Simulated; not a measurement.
# Zr2AlC: from the listed structure to its properties, part 2 of 2

This session takes Zr2AlC and sets out to relax cell and atoms and repeat the electronic structure at other levels of theory.

unnamed code; DFT PBE, scalar-relativistic, plane waves, PAW. Earlier steps stand in the parts before. Steps at another level of theory say so in their titles or inputs.

## (6) The same geometry with HSE06

input.yaml reads:

```yaml
crystal:
  lattice:
    - [3.3202441352, 0.0, 0.0]
    - [-1.6601220676, 2.8754157679, 0.0]
    - [0.0, 0.0, 14.6119312082]
  atoms:
    - { symbol: Zr, position: [0.3333333333, 0.6666666667, 0.086386577] }
    - { symbol: Zr, position: [0.6666666667, 0.3333333333, 0.586386577] }
    - { symbol: Zr, position: [0.6666666667, 0.3333333333, 0.913613423] }
    - { symbol: Zr, position: [0.3333333333, 0.6666666667, 0.413613423] }
    - { symbol: Al, position: [0.3333333333, 0.6666666667, 0.75] }
    - { symbol: Al, position: [0.6666666667, 0.3333333333, 0.25] }
    - { symbol: C, position: [0.0, 0.0, 0.0] }
    - { symbol: C, position: [0.0, 0.0, 0.5] }
basis:
  ecutwfc: 420
kpoints:
  mp_grid: { grid: [9, 9, 2] }
  band_path:
    path:
      - [[0.0, 0.0, 0.0], [0.5, 0.0, 0.0], [0.33333333, 0.33333333, 0.0], [0.0, 0.0, 0.0], [0.0, 0.0, 0.5], [0.5, 0.0, 0.5], [0.33333333, 0.33333333, 0.5], [0.0, 0.0, 0.5]]
      - [[0.5, 0.0, 0.5], [0.5, 0.0, 0.0]]
      - [[0.33333333, 0.33333333, 0.5], [0.33333333, 0.33333333, 0.0]]
    npoints: 4
hamiltonian:
  xc: hse06
scf:
  occupations: { method: gaussian, width: 0.1 }
output:
  forces: true
  stress: true
  eigenvalues: true
  populations: true
  dos: { projected: true, de: 0.02 }
  bader: false
  write_density: true
  write_potential: true
  elf: true
  volumetric_format: npy
```

Started as:

```bash
$ dft run input.yaml --threads 2 --pin off --max-ram 5120MiB --backend cpu --events-out ev --progress --plain --runs-dir out
```

The log of the run:

```text
Warning: output.stress: scf.convergence.dr2_threshold = 1e-7 eV (the SCF's general default) is looser than the 8e-10 eV advised for a printed stress (1e-10 eV for each atom of the cell: 8). What an SCF threshold leaves in a stress goes as its square root, and in the free energy as the threshold itself, and one threshold admits the most on a small cell: of the crystals measured, under no hybrid functional and no lock of the moments, on runs that ended without the residual-converged pass, on stresses that held no estimate of that error, the worst erred by over 100 MPa in a component at 1e-7 eV an atom and by under 5 at 1e-10. Set scf.convergence.dr2_threshold to 8e-10 eV or tighter. The threshold is an SCF's pass mark: one that does not reach it within its budget of iterations ends unconverged, or closes short of it on a stop that the run arms, and scf.convergence.dr2_threshold's page says what that costs each kind of run
Warning: output.stress: scf.exx.energy_threshold = 1e-6 eV is looser than the 8e-8 eV advised for a stress under a hybrid functional (1e-8 eV for each atom of the cell: 8). Every SCF of the exchange loop can meet its threshold on dr2 while the loop round them stops early: no threshold on dr2 bounds what that leaves in the stress. Set scf.exx.energy_threshold to 8e-8 eV or tighter. The threshold is the loop's pass mark: a loop that does not reach it within its budget of cycles ends unconverged, and scf.exx.energy_threshold's page has the law
Warning: RAYON_NUM_THREADS=2 ignored (pool sized by the plan → 2); use --threads N
Engine: dft, aarch64-unknown-linux-gnu
Pseudopotentials: kind: paw
Pseudopotential: Zr, paw, valence charge 12, recommended cutoff 420 eV (normal), Zr.paw
Pseudopotential: Al, paw, valence charge 3, recommended cutoff 420 eV (normal), Al.paw
Pseudopotential: C, paw, valence charge 4, recommended cutoff 420 eV (normal), C.paw
Functional definition: HSE06
  parameter a = 0.25
  parameter omega = 0.11/bohr
  exchange = pbe_x - a*pbe_x_sr(omega) + a*exact_x_sr(omega)
  correlation = pbe_c
Crystal: 8 atoms, lattice volume = 139.501 Å³
Basis set: ecut = 420 eV, 2785 PW (Γ), exchange–correlation on 48×48×200 points (8 copies of the dense FFT grid, shifted against one another)
Bands: 39, of which v1, the nominal top of the filled ones, is band 31 counted from 1 (30 counted from 0)
Symmetry: 24 space group operations
Space group: P63/mmc (ITA 194), of the structure as read, at distance tolerance 5.2e-5 Å
k-points: 24 of 162
Non-local potential: Zr, projectors of the file, l = 0: 3, l = 1: 2, l = 2: 2, l = 3: 2
Non-local potential: Al, projectors of the file, l = 0: 2, l = 1: 2, l = 2: 1
Non-local potential: C, projectors of the file, l = 0: 2, l = 1: 2, l = 2: 1
PAW form: soft (Blöchl's): semilocal exchange-correlation on the pseudo side does not see the compensation charge
PAW frozen core: Zr, regenerated for the run's functional, and the local potential with it (the file was generated under x = pbe(κ = 0.804, μ = 0.2195149727645171), c = pbe(β = 0.06672455060314922))
PAW frozen core: Al, regenerated for the run's functional, and the local potential with it (the file was generated under x = pbe(κ = 0.804, μ = 0.2195149727645171), c = pbe(β = 0.06672455060314922))
PAW frozen core: C, regenerated for the run's functional, and the local potential with it (the file was generated under x = pbe(κ = 0.804, μ = 0.2195149727645171), c = pbe(β = 0.06672455060314922))
PAW one-centre angular grid: Zr, 590 points (default); XC on 64 Gauss nodes
PAW one-centre angular grid: Al, 110 points (default); XC on 64 Gauss nodes
PAW one-centre angular grid: C, 110 points (default); XC on 64 Gauss nodes
Initial density: superposition of atomic densities (neutral atoms: chi_scale 0, normalization atom), corrected by the library's trained network
Initial wavefunctions: pseudopotential atomic-orbital guess
Functional: x = pbe(κ = 0.804, μ = 0.2195149727645171), c = pbe(β = 0.06672455060314922), warm-up for x = pbe(κ = 0.804, μ = 0.2195149727645171) + 0.25 (exact − pbe) at short range (hse, ω = 0.20786987370883472 Å⁻¹), c = pbe(β = 0.06672455060314922); HSE06 as pw.x's `hse` composes it (authors' and Libxc's form: `xc: wpbeh`)
SCF iter   1: F=—  HF=-18317.637078 eV  |F-HF|=—  |Δ(HF+E_count)|=         —  Δρ=4.03e-3  dr2=5.03e-2  ethr=1.77e-3  ⟨swp⟩=6.2  Hψ=4087  notcnv=0
preconditioner: auto → Kerker (q_TF=auto, 2.383 Å⁻¹)  [metal: Δε(μ)=0.039 eV  Ē_g=5.606 eV  σ=0.100 eV  W_gap=0.21  n_scr=40 (ndim 8)  ℏωp=17.2 eV  f_vac=0.000  D(μ)=3.34/eV (n_scr^D=8)]
SCF iter   2: F=—  HF=-18317.631920 eV  |F-HF|=—  |Δ(HF+E_count)|=   5.16e-3  Δρ=2.05e-3  dr2=1.56e-2  ethr=8.11e-5  ⟨swp⟩=3.9  Hψ=2099  notcnv=0  defer=6
iter 3 solved again at ethr=1.03e-6 eV; its pass at ethr=2.51e-5 eV (dr2=6.42e-4 eV) is discarded
SCF iter   3: F=—  HF=-18317.629568 eV  |F-HF|=—  |Δ(HF+E_count)|=   2.35e-3  Δρ=5.06e-4  dr2=7.16e-4  ethr=1.03e-6  ⟨swp⟩=4.7  Hψ=4058  notcnv=0  defer=3
SCF iter   4: F=—  HF=-18317.629444 eV  |F-HF|=—  |Δ(HF+E_count)|=   1.25e-4  Δρ=1.55e-4  dr2=4.36e-5  ethr=1.03e-6  ⟨swp⟩=3.2  Hψ=1918  notcnv=0  defer=2
SCF iter   5: F=—  HF=-18317.629438 eV  |F-HF|=—  |Δ(HF+E_count)|=   6.14e-6  Δρ=3.97e-5  dr2=3.96e-6  ethr=7.03e-8  ⟨swp⟩=4.4  Hψ=2192  notcnv=0  defer=2
SCF iter   6: F=—  HF=-18317.629437 eV  |F-HF|=—  |Δ(HF+E_count)|=   5.11e-7  Δρ=7.18e-6  dr2=9.39e-8  ethr=6.39e-9  ⟨swp⟩=3.5  Hψ=2039  notcnv=0  defer=2
SCF iter   7: F=—  HF=-18317.629437 eV  |F-HF|=—  |Δ(HF+E_count)|=   1.01e-8  Δρ=2.24e-6  dr2=1.24e-8  ethr=1.52e-10  ⟨swp⟩=4.8  Hψ=2664  notcnv=0  defer=1
SCF iter   8: F=-18317.629437 eV  HF=-18317.629437 eV  |F-HF|=2.07e-10  |Δ(HF+E_count)|=   2.96e-9  Δρ=4.61e-7  dr2=3.38e-10  ethr=2.00e-11  ⟨swp⟩=3.3  Hψ=1961  notcnv=0  defer=1
SCF 1 converged in 8 iterations: F = -18317.629437 eV  dr2 = 3.38e-10
Initial density: handed on by an earlier stage of this run
Initial wavefunctions: those handed on with the density
Functional: x = pbe(κ = 0.804, μ = 0.2195149727645171) + 0.25 (exact − pbe) at short range (hse, ω = 0.20786987370883472 Å⁻¹), c = pbe(β = 0.06672455060314922); HSE06 as pw.x's `hse` composes it (authors' and Libxc's form: `xc: wpbeh`)
Exchange kernel: α = 0.2500, screened, ω = 0.2079 Å⁻¹, Wigner–Seitz truncation, v(0) = 1046.9277 eV·Å³, q-mesh 9×9×2, nearest image of the exchange supercell L = 29.22 Å, pair-density grid 15×15×72, without the augmentation charges, whose exchange is taken in its separable form by FFT convolution over the k-point mesh (sized by the pseudopotential files, 20×20×100 at the most), smooth part of the exact exchange by density-matrix convolution
Frozen-core exchange: fock
iter 1 solved again at ethr=9.94e-5 eV; its pass at ethr=1.00e-1 eV (dr2=6.16e-2 eV) is discarded
[... 1 line left out ...]
eigensolver tolerance schedule calibrated: the retry pair's looser diagonalisation under-reported the residual by θ = 0.44 (0.15/decade); ethr = c·dr2/N_el runs at the constant in force after the calibration composes with the one it found (an armed cap, an earlier calibration), c = 4.6e-2
preconditioner: auto → Kerker (q_TF=auto, 2.383 Å⁻¹)  [metal: Δε(μ)=0.066 eV  Ē_g=6.747 eV  σ=0.100 eV  W_gap=0.35  n_scr=40 (ndim 8)  ℏωp=17.2 eV  f_vac=0.000  D(μ)=2.28/eV (n_scr^D=6)]
[... 4 lines left out ...]
SCF iter   6: F=—  HF=-18327.986699 eV  |F-HF|=—  |Δ(HF+E_count)|=   8.40e-4  Δρ=2.20e-4  dr2=1.18e-4  ethr=2.41e-8  ⟨swp⟩=5.1  Hψ=3425  notcnv=0
SCF iter   7: F=-18327.986662 eV  HF=-18327.986662 eV  |F-HF|=1.36e-7  |Δ(HF+E_count)|=   3.66e-5  Δρ=1.27e-5  dr2=4.06e-6  ethr=2.41e-8  ⟨swp⟩=4.1  Hψ=2633  notcnv=0
SCF 2 stopped early in 7 iterations: F = -18327.986662 eV  dr2 = 4.06e-6
  Residual-converged pass: ⟨swp⟩=3.8  Hψ=2468  notcnv=0  max |occ|·‖R‖ = 6.6e-6 eV (tolerance 6.7e-6 eV)  dr2=4.06e-6  dr2_onsite=4.12e-9  max |Δocc| = 4.2e-9
hybrid outer 1: dexx = +3.130e-2 eV, tail = 4.01e-5 eV
Exchange kernel: α = 0.2500, screened, ω = 0.2079 Å⁻¹, Wigner–Seitz truncation, v(0) = 1046.9277 eV·Å³, q-mesh 9×9×2, nearest image of the exchange supercell L = 29.22 Å, pair-density grid 15×15×72, without the augmentation charges, whose exchange is taken in its separable form by FFT convolution over the k-point mesh (sized by the pseudopotential files, 20×20×100 at the most), smooth part of the exact exchange by density-matrix convolution
Frozen-core exchange: fock
SCF iter   1: F=—  HF=-18327.986582 eV  |F-HF|=—  |Δ(HF+E_count)|=         —  Δρ=4.98e-5  dr2=5.82e-6  ethr=3.24e-7  ⟨swp⟩=6.0  Hψ=2631  notcnv=0
preconditioner: auto → Kerker (q_TF=auto, 2.383 Å⁻¹)  [metal: Δε(μ)=0.123 eV  Ē_g=6.696 eV  σ=0.100 eV  W_gap=0.46  n_scr=40 (ndim 8)  ℏωp=17.2 eV  f_vac=0.000  D(μ)=2.41/eV (n_scr^D=8)]
SCF iter   2: F=—  HF=-18327.986580 eV  |F-HF|=—  |Δ(HF+E_count)|=   1.51e-6  Δρ=1.23e-5  dr2=3.50e-7  ethr=8.15e-9  ⟨swp⟩=3.3  Hψ=2045  notcnv=0
SCF iter   3: F=—  HF=-18327.986582 eV  |F-HF|=—  |Δ(HF+E_count)|=   1.82e-6  Δρ=8.86e-6  dr2=1.52e-7  ethr=9.52e-11  ⟨swp⟩=5.2  Hψ=3451  notcnv=0  defer=2
SCF iter   4: F=—  HF=-18327.986582 eV  |F-HF|=—  |Δ(HF+E_count)|=   4.12e-8  Δρ=1.63e-6  dr2=1.83e-8  ethr=9.52e-11  ⟨swp⟩=4.0  Hψ=2093  notcnv=0
SCF iter   5: F=—  HF=-18327.986582 eV  |F-HF|=—  |Δ(HF+E_count)|=   8.92e-8  Δρ=1.45e-6  dr2=4.48e-9  ethr=6.78e-12  ⟨swp⟩=5.3  Hψ=3057  notcnv=0  defer=2
SCF iter   6: F=—  HF=-18327.986582 eV  |F-HF|=—  |Δ(HF+E_count)|=   1.24e-9  Δρ=2.61e-7  dr2=1.25e-9  ethr=6.05e-12  ⟨swp⟩=3.0  Hψ=1941  notcnv=0
SCF iter   7: F=—  HF=-18327.986582 eV  |F-HF|=—  |Δ(HF+E_count)|=   6.05e-9  Δρ=3.77e-7  dr2=4.22e-10  ethr=1.00e-12  ⟨swp⟩=4.7  Hψ=2297  notcnv=0
SCF iter   8: F=-18327.986582 eV  HF=-18327.986582 eV  |F-HF|=8.37e-11  |Δ(HF+E_count)|=  3.20e-10  Δρ=1.46e-7  dr2=8.01e-11  ethr=1.00e-12  ⟨swp⟩=3.9  Hψ=1916  notcnv=0
SCF 3 converged in 8 iterations: F = -18327.986582 eV  dr2 = 8.01e-11
  Residual-converged pass: ⟨swp⟩=3.0  Hψ=2188  notcnv=0  max |occ|·‖R‖ = 2.6e-7 eV (tolerance 2.7e-7 eV)  dr2=7.96e-11  dr2_onsite=5.73e-13  max |Δocc| = 9.0e-13
hybrid outer 2: dexx = +2.659e-6 eV, tail = 9.48e-9 eV, Δε = 1.10e-3 eV (about 1.74e-5 eV left of the loop's levels), ΔF = 6.84e-3 eV/Å (tail 4.78e-4)
NSCF: frozen V_eff on 39 k-points
```

Run time: 30 min. Hardware: 2 threads of Arm Neoverse V1, shared host.

The run hit its time limit, so its numbers aren't used.

## (7) Summary of results

The summary covers parts 1 to 2. Changes of volume or cell count from the first structure of part 1.

| quantity | value |
| --- | --- |
| relaxed cell | a = 3.320 Å, b = 3.320 Å, c = 14.612 Å, α = 90.00°, β = 90.00°, γ = 120.00° |
| space group (0.01 Å) | P6_3/mmc (No. 194) |
| volume | 17.44 Å³/atom |
| formation energy (elements from runs with the same settings, not shown) | -0.67 eV/atom |
| step 4, run with total_charge 4 (against step 3) | converged, 9 SCF cycles; not a sound result |

In words: The volume hardly moved (+0.3 %).
